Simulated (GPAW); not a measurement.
**YIn in GPAW: convergence with plane-wave cutoff (eV)**

The system is YIn.

```
CELL_PARAMETERS angstrom
3.54244 0.00000 0.00000
0.00000 3.54244 0.00000
0.00000 0.00000 4.19496
ATOMIC_POSITIONS crystal
In 0.50000 0.50000 0.50000
Y 0.00000 0.00000 0.00000
```

The cell comes from a database or a generator and needn't be the stable form of this composition.

```yaml
Program: GPAW 26.7.0
Task: convergence study
Functional: PBEsol
Potentials_or_basis: PAW data sets generated in the run's folder for this functional
Cutoff: 200 eV
Basis: pw
k_mesh: 6 × 6 × 5
Occupations: fermi-dirac, width 0.05 eV
Spin: no spin polarisation
```

These are the settings of the first run; the series varies plane-wave cutoff (eV), with any setting tied to it.

Hardware: 1 thread of Intel(R) Xeon(R) 6975P-C (Granite Rapids), with other jobs on the host.

```csv
plane-wave cutoff (eV),"energy less the tightest run, at zero smearing (meV/atom)",pressure (GPa),SCF cycles,CPU time (s),peak memory (GiB)
200,760.53,-21.08,10,5.5,0.13
250,367.37,-4.31,9,5.7,0.13
300,278.38,-4.98,10,6.9,0.14
350,169.00,-5.49,10,7.3,0.14
400,81.57,-4.71,10,9.3,0.15
500,10.77,-3.02,10,9.9,0.16
600,0.71,-2.56,10,13,0.17
800,0.05,-2.51,10,17,0.2
1000,0.00,-2.51,10,24,0.23
```

Against the tightest run, the energy stays within 1 meV/atom from 600 on; the pressure stays within 0.1 GPa from 600 on. The tightest run that finished is the yardstick and may itself not be fully converged.
